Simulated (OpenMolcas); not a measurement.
# Os²⁺ among point charges: CASSCF levels and susceptibility, part 2 of 2

How does a field of 5 point charges split the states of Os²⁺, and what χT follows?

OpenMolcas 26.06; ANO-RCC-VDZP, DKH2, active space 6 electrons in 5 orbitals (5d), orbitals: per spin and parity. Surroundings: 5 point charges of -2 e arranged as a square pyramid (C4v), 1.82 Å from the ion, with the axial distance 1.620 Å. The active orbitals were held to one l. The steps go on from the part before.

## 6. RASSI: spin-orbit coupling between the states

File a.inp:

```
&RASSI
NrOfJobIphs=3 5 45 50
1 2 3 4 5
1 2 3 4 5 6 7 8 9 10 11 12 13 14 15 16 17 18 19 20 21 22 23 24 25 26 27
28 29 30 31 32 33 34 35 36 37 38 39 40 41 42 43 44 45
1 2 3 4 5 6 7 8 9 10 11 12 13 14 15 16 17 18 19 20 21 22 23 24 25 26 27
28 29 30 31 32 33 34 35 36 37 38 39 40 41 42 43 44 45 46 47 48 49 50
IphNames
JOB001
JOB002
JOB003
EJob
SpinOrbit
DIPRint=1.0
SOCoupling=1000.0
Subsets=2
Property=9
'ANGMOM' 1 'ANGMOM' 2 'ANGMOM' 3 'MLTPL  1' 1 'MLTPL  1' 2 'MLTPL  1' 3
'AMFI' 1 'AMFI' 2 'AMFI' 3
SOProperty=3
'ANGMOM' 1 'ANGMOM' 2 'ANGMOM' 3
```

The program printed:

```text
SPIN-FREE ENERGIES:
  (Shifted by EMIN (a.u.) =     -17242.9909550531)

 SF State       Relative EMIN(au)   Rel lowest level(eV)    D:o, cm**(-1)      L_eff

    51             0.0000000000        0.0000000000              0.0000         4.5
     6             0.0326696645        0.8889868589           7170.1626         3.7
     7             0.0523651015        1.4249270015          11492.8113         3.7
     8             0.0523651015        1.4249270015          11492.8113         3.7
     9             0.0628079951        1.7090926153          13784.7616         3.7
     2             0.0731519707        1.9905665292          16055.0018         2.0
     1             0.0731519707        1.9905665292          16055.0018         2.0
    52             0.0843256917        2.2946189663          18507.3501         5.0
    53             0.0843256917        2.2946189663          18507.3501         5.0
    54             0.0858514790        2.3361377551          18842.2217         3.6
    55             0.0922538730        2.5103557695          20247.3848         5.2
    10             0.1166260489        3.1735564636          25596.4591         3.9
    11             0.1166260489        3.1735564636          25596.4591         3.9
     3             0.1174301009        3.1954358314          25772.9281         2.0
    12             0.1279504040        3.4817078623          28081.8677         3.7
    14             0.1388668631        3.7787598485          30477.7536         4.0
    13             0.1388668631        3.7787598485          30477.7536         4.0
    15             0.1458223366        3.9680279243          32004.3036         3.9
    16             0.1494547761        4.0668716396          32801.5319         4.3
    17             0.1494547761        4.0668716396          32801.5319         4.3
    56             0.1610427578        4.3821966854          35344.7999         4.8
    57             0.1610427578        4.3821966854          35344.7999         4.8
    19             0.1630842529        4.4377485957          35792.8563         3.1
    18             0.1630842529        4.4377485957          35792.8563         3.1
    58             0.1753516862        4.7715624619          38485.2467         4.3
    20             0.1773307059        4.8254143328          38919.5913         2.7
    21             0.1773307059        4.8254143328          38919.5913         2.7
     4             0.1782054088        4.8492162100          39111.5664         2.0
    59             0.1802736417        4.9054956942          39565.4911         4.0
    60             0.1823331960        4.9615390207          40017.5110         4.2
    61             0.1823331960        4.9615390207          40017.5110         4.2
    62             0.1853557314        5.0437863997          40680.8808         5.0
    63             0.1918650474        5.2209139124          42109.5106         4.0
    22             0.1923527201        5.2341841612          42216.5423         4.5
    64             0.1939489690        5.2776203066          42566.8785         4.2
    65             0.1939489690        5.2776203066          42566.8785         4.2
    23             0.1943358525        5.2881479450          42651.7896         3.8
    24             0.1984872803        5.4011140484          43562.9227         4.0
    66             0.2078555676        5.6560381331          45619.0241         4.2
    25             0.2203001318        5.9946719772          48350.2902         2.7
Eigenvalues of complex Hamiltonian:
   -----------------------------------
  (Shifted by EMIN (a.u.) =     -17242.9909550531)

 SO State       Relative EMIN(au)   Rel lowest level(eV)    D:o, cm**(-1)     J-value

     1            -0.0168479349        0.0000000000              0.0000         3.4
     2             0.0157945132        0.8882462618           7164.1893         3.5
     3             0.0186976482        0.9672445905           7801.3537         3.4
     4             0.0186976482        0.9672445902           7801.3537         3.4
     5             0.0319222840        1.3271052635          10703.8258         2.3
     6             0.0430369751        1.6295514173          13143.2186         2.6
     7             0.0430369751        1.6295514171          13143.2186         2.6
     8             0.0445764279        1.6714420612          13481.0894         2.5
     9             0.0472257578        1.7435340002          14062.5501         3.3
    10             0.0472257578        1.7435340003          14062.5501         3.3
    11             0.0474958880        1.7508846180          14121.8368         2.5
    12             0.0485937487        1.7807589281          14362.7894         3.6
    13             0.0515198565        1.8603823770          15004.9958         3.0
    14             0.0645672716        2.2154206310          17868.5724         2.5
    15             0.0645672716        2.2154206310          17868.5724         2.5
    16             0.0691853087        2.3410838211          18882.1144         3.1
    17             0.0740980980        2.4747676280          19960.3470         2.9
    18             0.0748148709        2.4942720117          20117.6605         3.1
    19             0.0750730898        2.5012985082          20174.3330         3.6
    20             0.0750730898        2.5012985081          20174.3330         3.6
    21             0.0765488212        2.5414552029          20498.2186         3.0
    22             0.0784427415        2.5929914002          20913.8861         3.5
    23             0.0784427415        2.5929914000          20913.8861         3.5
    24             0.0803308456        2.6443693309          21328.2770         2.9
    25             0.0869832648        2.8253908784          22788.3143         3.1
    26             0.0869832648        2.8253908784          22788.3143         3.1
    27             0.0876058937        2.8423334741          22924.9655         3.4
    28             0.0970067026        3.0981425178          24988.2046         2.4
    29             0.1021705782        3.2386587307          26121.5443         2.7
    30             0.1061409203        3.3466972413          26992.9336         2.6
    31             0.1061409202        3.3466972408          26992.9336         2.6
    32             0.1103747998        3.4619069717          27922.1628         2.5
    33             0.1172868606        3.6499937293          29439.1848         3.8
    34             0.1213157575        3.7596255985          30323.4255         3.3
    35             0.1231940508        3.8107365626          30735.6632         3.2
    36             0.1231940508        3.8107365625          30735.6632         3.2
    37             0.1245233845        3.8469095752          31027.4182         2.9
    38             0.1259822796        3.8866081330          31347.6087         2.9
    39             0.1264427506        3.8991381872          31448.6704         2.7
    40             0.1272336439        3.9206594908          31622.2514         3.3
    41             0.1272336439        3.9206594907          31622.2514         3.3
Weights of the five most important spin-orbit-free states for each spin-orbit state.

 SO State  Total energy (au)           Spin-free states, spin, and weights
 -------------------------------------------------------------------------------------------------------
    1        -0.016848      51 0.0  0.7920    9 1.0  0.0694    8 1.0  0.0572    7 1.0  0.0572    2 2.0  0.0052
    2         0.015795       6 1.0  0.5701    7 1.0  0.1446    8 1.0  0.1446    2 2.0  0.0547    1 2.0  0.0547
    3         0.018698       6 1.0  0.6825    7 1.0  0.1340    1 2.0  0.0648   53 0.0  0.0295    8 1.0  0.0258
    4         0.018698       6 1.0  0.6825    8 1.0  0.1340    2 2.0  0.0648   52 0.0  0.0295    7 1.0  0.0258
    5         0.031922       7 1.0  0.3780    8 1.0  0.3780    1 2.0  0.0809    2 2.0  0.0809   54 0.0  0.0390
    6         0.043037       8 1.0  0.5220    6 1.0  0.2062    2 2.0  0.1567    1 2.0  0.0670    9 1.0  0.0151
    7         0.043037       7 1.0  0.5220    6 1.0  0.2062    1 2.0  0.1567    2 2.0  0.0670    9 1.0  0.0151
    8         0.044576       6 1.0  0.3789    7 1.0  0.2648    8 1.0  0.2648    1 2.0  0.0251    2 2.0  0.0251
    9         0.047226       9 1.0  0.6590    1 2.0  0.1282    2 2.0  0.1158    7 1.0  0.0284    8 1.0  0.0213
   10         0.047226       9 1.0  0.6590    2 2.0  0.1282    1 2.0  0.1158    8 1.0  0.0284    7 1.0  0.0213
   11         0.047496       8 1.0  0.3769    7 1.0  0.3769    2 2.0  0.1070    1 2.0  0.1070    3 2.0  0.0185
   12         0.048594       9 1.0  0.5209    2 2.0  0.1579    1 2.0  0.1579   51 0.0  0.0699   10 1.0  0.0239
```

These steps took 27 s in all on 1 thread of Arm Neoverse V1, shared host.

Spin-free states:

```tsv
state	degeneracy	E (cm-1)	free-ion L (%)
singlet	1	0	G (54)
triplet	1	7170	G (39)
triplet	2	11493	H (40)
triplet	1	13785	H (43)
quintet	2	16055	D (100)
singlet	2	18507	I (53)
singlet	1	18842	D (35)
singlet	1	20247	I (58)
triplet	2	25596	H (36)
quintet	1	25773	D (100)
triplet	1	28082	G (45)
triplet	2	30478	G (40)
triplet	1	32004	H (42)
triplet	2	32802	H (57)
singlet	2	35345	I (60)
triplet	2	35793	D (38)
singlet	1	38485	G (58)
triplet	2	38920	P (44)
quintet	1	39112	D (100)
singlet	1	39565	I (34)
singlet	2	40018	F (34)
singlet	1	40681	I (63)
singlet	1	42110	F (46)
triplet	1	42217	H (62)
```

With spin-orbit coupling:

| E (cm-1) | Degeneracy | 2S+1 | g |
| --- | --- | --- | --- |
| 0.0 | 1 | 1 |  |
| 7164 | 1 | 3 |  |
| 7801 | 2 | 3 | 0.00 0.00 2.02 |
| 10704 | 1 | 3 |  |
| 13143 | 2 | 3 | 0.00 0.00 0.90 |
| 13481 | 1 | 3 |  |
| 14063 | 2 | 3 | 0.00 0.00 4.19 |
| 14122 | 1 | 3 |  |
| 14363 | 1 | 3 |  |
| 15005 | 1 | 3 |  |
| 17869 | 2 | 5 | 0.00 0.00 8.80 |
| 18882 | 1 | 5 |  |
| 19960 | 1 | 5 |  |
| 20118 | 1 | 1 |  |
| 20174 | 2 | 1 | 0.00 0.00 2.15 |
| 20498 | 1 | 1 |  |
| 20914 | 2 | 5 | 0.00 0.00 1.87 |
| 21328 | 1 | 5 |  |
| 22788 | 2 | 5 | 0.00 0.00 4.91 |
| 22925 | 1 | 5 |  |
| 24988 | 1 | 3 |  |
| 26122 | 1 | 3 |  |
| 26993 | 2 | 3 | 0.00 0.00 2.03 |
| 27922 | 1 | 5 |  |

The table of states holds 24 of 76 computed; the rest, higher up, is left out. Principal g values are given for doublets only; a zero marks a field direction without first-order Zeeman splitting.

Powder χT (cm³ K/mol): 0.00 at 2 K, 0.00 at 5 K, 0.00 at 10 K, 0.00 at 20 K, 0.01 at 50 K, 0.02 at 100 K, 0.04 at 150 K, 0.05 at 200 K, 0.06 at 250 K, 0.07 at 300 K.

## 7. Results

This closing draws on all 2 parts.

| quantity | value |
| --- | --- |
| method | CASSCF |
| spin-free ground state | singlet, 1-fold in its orbital part |
| first state of the same spin within the active space | singlet at 18500 cm⁻¹ |
| lowest level | 1-fold |
| next level | 7164.2 cm⁻¹ |
| χT at 300 K | 0.07 cm³ K/mol |
| effective moment at 300 K | 0.75 μB |

The spin-free ground state (singlet) comes to 54 % from free-ion G terms and has less than the highest spin computed. The field of point charges can differ much from that of real complexes. With metal d orbitals alone active, the gaps between spin states are rough; where two lie within a few thousand cm-1, their order is open. This is an electrostatic model: the charges have no orbitals.
